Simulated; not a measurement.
# C11H14O: a spread of methods and bases, part 2 of 2

Gaussian basis; the settings change from run to run.

## 8. CAM-B3LYP/x2c-TZVPPall

Options: D3(BJ) with three-body dispersion, relativity set to scalar.

The input, in.yaml:

```yaml
crystal:
  periodic: [false, false, false]
  atoms:
    - {symbol: C, position_ang: [-1.416437, 1.340600, 1.900234]}
    - {symbol: C, position_ang: [0.003259, 0.840094, 1.680764]}
    - {symbol: C, position_ang: [0.882445, 1.141330, 2.884814]}
    - {symbol: C, position_ang: [0.623559, 1.452922, 0.416364]}
    - {symbol: C, position_ang: [-0.137707, 1.105459, -0.837416]}
    - {symbol: O, position_ang: [-0.860013, 1.919669, -1.369730]}
    - {symbol: C, position_ang: [-0.021030, -0.275321, -1.394844]}
    - {symbol: C, position_ang: [-0.869001, -0.633152, -2.441692]}
    - {symbol: C, position_ang: [-0.802390, -1.896537, -2.998424]}
    - {symbol: C, position_ang: [0.117630, -2.819559, -2.517171]}
    - {symbol: C, position_ang: [0.968032, -2.473292, -1.478267]}
    - {symbol: C, position_ang: [0.897334, -1.207788, -0.917845]}
    - {symbol: H, position_ang: [-1.426254, 2.426522, 2.033259]}
    - {symbol: H, position_ang: [-1.850139, 0.888152, 2.795249]}
    - {symbol: H, position_ang: [-2.067660, 1.108932, 1.055219]}
    - {symbol: H, position_ang: [-0.036083, -0.247663, 1.549539]}
    - {symbol: H, position_ang: [0.960681, 2.220816, 3.046183]}
    - {symbol: H, position_ang: [1.894428, 0.749637, 2.751754]}
    - {symbol: H, position_ang: [0.466773, 0.699017, 3.793509]}
    - {symbol: H, position_ang: [0.618292, 2.542308, 0.500062]}
    - {symbol: H, position_ang: [1.664819, 1.128439, 0.328141]}
    - {symbol: H, position_ang: [-1.573692, 0.106476, -2.802269]}
    - {symbol: H, position_ang: [-1.467137, -2.166501, -3.810919]}
    - {symbol: H, position_ang: [0.172168, -3.810162, -2.954318]}
    - {symbol: H, position_ang: [1.688921, -3.190644, -1.103576]}
    - {symbol: H, position_ang: [1.569212, -0.949764, -0.108607]}
basis:
  gaussian: {orbitals: x2c-TZVPPall}
hamiltonian: {xc: {name: CAM-B3LYP}, dispersion: d3bjatm, pseudopotentials: {relativity: scalar}}
```

Command:

```console
$ dft run in.yaml --threads 4 --pin off --events-out ev --progress --plain --max-ram 46080MiB --backend cuda --devices 0, --max-vram 37GiB
```

Standard output, cut to the lines that bear on the results:

```text
Functional definition: CAM-B3LYP
  name "CAM-B3LYP"
  cite "Yanai, Tew & Handy, Chem. Phys. Lett. 393, 51 (2004) doi:10.1016/j.cplett.2004.06.011"
  cite "Iikura, Tsuneda, Yanai & Hirao, J. Chem. Phys. 115, 3540 (2001) doi:10.1063/1.1383587"
  cite "Becke, Phys. Rev. A 38, 3098 (1988) doi:10.1103/PhysRevA.38.3098"
  cite "Lee, Yang & Parr, Phys. Rev. B 37, 785 (1988) doi:10.1103/PhysRevB.37.785"
  cite "Vosko, Wilk & Nusair, Can. J. Phys. 58, 1200 (1980) doi:10.1139/p80-159"
[...]
  # Exact exchange under (alpha + beta erf(omega r))/r, Becke's under what is left of 1/r.
[...]
2957 factors; their error is unknown
753 factors; integrals over basis functions are off by at most 1.1e-5 eV
[...]
mean field -13686.46785766 eV, -502.9684167478 hartree, gradient 6.5e-5 eV, S^2 0.000000; 0 other end points of the search recorded, 0 dependent functions left out
reference -13686.46805429 eV, -502.9684239739 hartree; 44, 44 occupied and 524, 524 virtual orbitals, 2957 factors
Total energy: -13687.07771483 eV, -502.9908285856 hartree
Relativity: scalar
```

Wall time 3.7 s (1 × H100 (card shared with other runs) with 4 threads of AMD EPYC 7R13, shared host).

## 9. B2GP-PLYP/6-31G*

Options: charge +1, multiplicity 2.

Edit in.yaml of step 8 so:

```diff
@@ -30,3 +30,6 @@
 basis:
-  gaussian: {orbitals: x2c-TZVPPall}
-hamiltonian: {xc: {name: CAM-B3LYP}, dispersion: d3bjatm, pseudopotentials: {relativity: scalar}}
+  gaussian: {orbitals: "6-31G*"}
+total_charge: 1
+magnetization: {spin_polarized: true, initial_magnetization: 1}
+hamiltonian: {xc: {name: B2GP-PLYP}}
+output: {forces: true}
```

Command:

```console
$ dft run in.yaml --threads 4 --pin off --events-out ev --progress --plain --max-ram 46080MiB --backend cpu
```

Standard output, cut to the lines that bear on the results:

```text
Functional definition: B2GP-PLYP
  name "B2GP-PLYP"
  cite "Karton, Tarnopolsky, Lamère, Schatz & Martin, J. Phys. Chem. A 112, 12868 (2008) doi:10.1021/jp801805p"
  cite "Becke, Phys. Rev. A 38, 3098 (1988) doi:10.1103/PhysRevA.38.3098"
  cite "Lee, Yang & Parr, Phys. Rev. B 37, 785 (1988) doi:10.1103/PhysRevB.37.785"
[...]
2162 factors; integrals over basis functions are off by at most 9.7e-4 eV
[...]
mean field -13636.98347096 eV, -501.1498990782 hartree, gradient 2.3e-6 eV, S^2 0.766637; 9 other end points of the search recorded, 0 dependent functions left out
12 core orbitals not correlated: weight in the atoms' cores, before any rotation towards them, 1.000 or more for the frozen orbitals, at most 0.000 for the correlated occupied ones
reference -13636.98360550 eV, -501.1499040227 hartree; 32, 31 occupied and 164, 165 virtual orbitals, 2162 factors
[...]
Atom 16 at     0.960681     2.220816     3.046183 Å, force    -0.007690    -0.052147     0.031799 eV/Å
Atom 17 at     1.894428     0.749637     2.751754 Å, force    -0.021938    -0.003430     0.053696 eV/Å
Atom 18 at     0.466773     0.699017     3.793509 Å, force    -0.068358    -0.031565    -0.161384 eV/Å
Atom 19 at     0.618292     2.542308     0.500062 Å, force     0.074449    -0.011694     0.060150 eV/Å
Atom 20 at     1.664819     1.128439     0.328141 Å, force    -0.154421    -0.022393    -0.450736 eV/Å
Atom 21 at    -1.573692     0.106476    -2.802269 Å, force    -0.126143    -0.161091    -0.164097 eV/Å
Atom 22 at    -1.467137    -2.166501    -3.810919 Å, force     0.008309     0.063998     0.042759 eV/Å
Atom 23 at     0.172168    -3.810162    -2.954318 Å, force    -0.003717     0.038555     0.006584 eV/Å
Atom 24 at     1.688921    -3.190644    -1.103576 Å, force    -0.020564     0.085653     0.033456 eV/Å
Atom 25 at     1.569212    -0.949764    -0.108607 Å, force     0.045881    -0.099657    -0.037761 eV/Å
Dipole moment:     0.190423    -0.075917    -0.155995 e Å
```

Wall time 89 s (4 threads of AMD EPYC 7R13, shared host).

Largest force 2.658 eV/Å, ⟨S²⟩ 0.767.

## 10. CAM-B3LYP/def2-mTZVP

Set apart from the defaults: D4 dispersion.

Edit in.yaml of step 9 so:

```diff
@@ -30,6 +30,4 @@
 basis:
-  gaussian: {orbitals: "6-31G*"}
-total_charge: 1
-magnetization: {spin_polarized: true, initial_magnetization: 1}
-hamiltonian: {xc: {name: B2GP-PLYP}}
+  gaussian: {orbitals: def2-mTZVP}
+hamiltonian: {xc: {name: CAM-B3LYP}, dispersion: d4}
 output: {forces: true}
```

Command:

```console
$ dft run in.yaml --threads 4 --pin off --events-out ev --progress --plain --max-ram 46080MiB --backend cuda --devices 0, --max-vram 37GiB
```

Standard output, cut to the lines that bear on the results:

```text
Functional definition: CAM-B3LYP
  name "CAM-B3LYP"
  cite "Yanai, Tew & Handy, Chem. Phys. Lett. 393, 51 (2004) doi:10.1016/j.cplett.2004.06.011"
  cite "Iikura, Tsuneda, Yanai & Hirao, J. Chem. Phys. 115, 3540 (2001) doi:10.1063/1.1383587"
  cite "Becke, Phys. Rev. A 38, 3098 (1988) doi:10.1103/PhysRevA.38.3098"
  cite "Lee, Yang & Parr, Phys. Rev. B 37, 785 (1988) doi:10.1103/PhysRevB.37.785"
  cite "Vosko, Wilk & Nusair, Can. J. Phys. 58, 1200 (1980) doi:10.1139/p80-159"
[...]
  # Exact exchange under (alpha + beta erf(omega r))/r, Becke's under what is left of 1/r.
[...]
2647 factors; integrals over basis functions are off by at most 1.1e-3 eV
722 factors; integrals over basis functions are off by at most 1.4e-5 eV
[...]
mean field -13679.25129156 eV, -502.7032128353 hartree, gradient 4.8e-5 eV, S^2 0.000000; 0 other end points of the search recorded, 0 dependent functions left out
[...]
Atom 16 at     0.960681     2.220816     3.046183 Å, force     0.002019    -0.072653     0.002360 eV/Å
Atom 17 at     1.894428     0.749637     2.751754 Å, force    -0.060688     0.024292     0.021655 eV/Å
Atom 18 at     0.466773     0.699017     3.793509 Å, force     0.040933     0.031238    -0.052864 eV/Å
Atom 19 at     0.618292     2.542308     0.500062 Å, force     0.014456    -0.084691    -0.007968 eV/Å
Atom 20 at     1.664819     1.128439     0.328141 Å, force    -0.084588     0.060591     0.005365 eV/Å
Atom 21 at    -1.573692     0.106476    -2.802269 Å, force     0.045766    -0.070586     0.010187 eV/Å
Atom 22 at    -1.467137    -2.166501    -3.810919 Å, force     0.038164     0.015913     0.046601 eV/Å
Atom 23 at     0.172168    -3.810162    -2.954318 Å, force    -0.004117     0.056387     0.024200 eV/Å
Atom 24 at     1.688921    -3.190644    -1.103576 Å, force    -0.040640     0.040081    -0.020232 eV/Å
Atom 25 at     1.569212    -0.949764    -0.108607 Å, force    -0.043631    -0.043725    -0.067837 eV/Å
Dipole moment:     0.301560    -0.533276     0.233020 e Å
```

Run time: 2.2 s. Hardware: 1 × H100 (card shared with other runs) with 4 threads of AMD EPYC 7R13, shared host.

Largest force 0.178 eV/Å, dipole 3.15 D.

## 11. The runs in one table

```tsv
level	charge	multiplicity	geometry	functions	energy (eV)	time
PBE0/STO-3G	0	1	shaken	74	-13497.617	2 s
B3LYP/6-31++G**	0	1	relaxed	312	-13685.059	2.9 s
BHLYP/6-31G	0	1	relaxed	136	-13670.297	8.5 s
BHLYP/6-31G	0	1	relaxed	136	-13670.339	2.5 s
PBE-QIDH/def2-TZVPD	0	1	relaxed, point charge	573	-13669.133	30 s
HSE06/pcseg-2	0	1	shaken	556	-13663.252	3.1 s
CAM-B3LYP/x2c-TZVPPall	0	1	relaxed	568	-13687.078	3.7 s
B2GP-PLYP/6-31G*	1	2	relaxed	208	-13654.566	89 s
CAM-B3LYP/def2-mTZVP	0	1	relaxed	275	-13679.910	2.2 s
```

## 12. What came out

The summary covers parts 1 to 2.

```
                                         quantity                   value
                                             runs                       9
                                         quickest        PBE0/STO-3G, 2 s
                                          slowest  B2GP-PLYP/6-31G*, 89 s
spread of total energies, same state and geometry                 16.8 eV
                  dipole, same state and geometry          3.15 to 3.31 D
```

What this shows: B2GP-PLYP/6-31G* took 45 times as long as PBE0/STO-3G. The jobs differ in tasks and options as well as level. The totals spread over 17 eV; they can't be compared across methods or bases. At the PBE0-D4/def2-TZVP geometry and in the same state, the sound runs without point charges leave forces up to 2.00 eV/Å (BHLYP/6-31G), against 20.2 eV/Å where the atoms were moved.
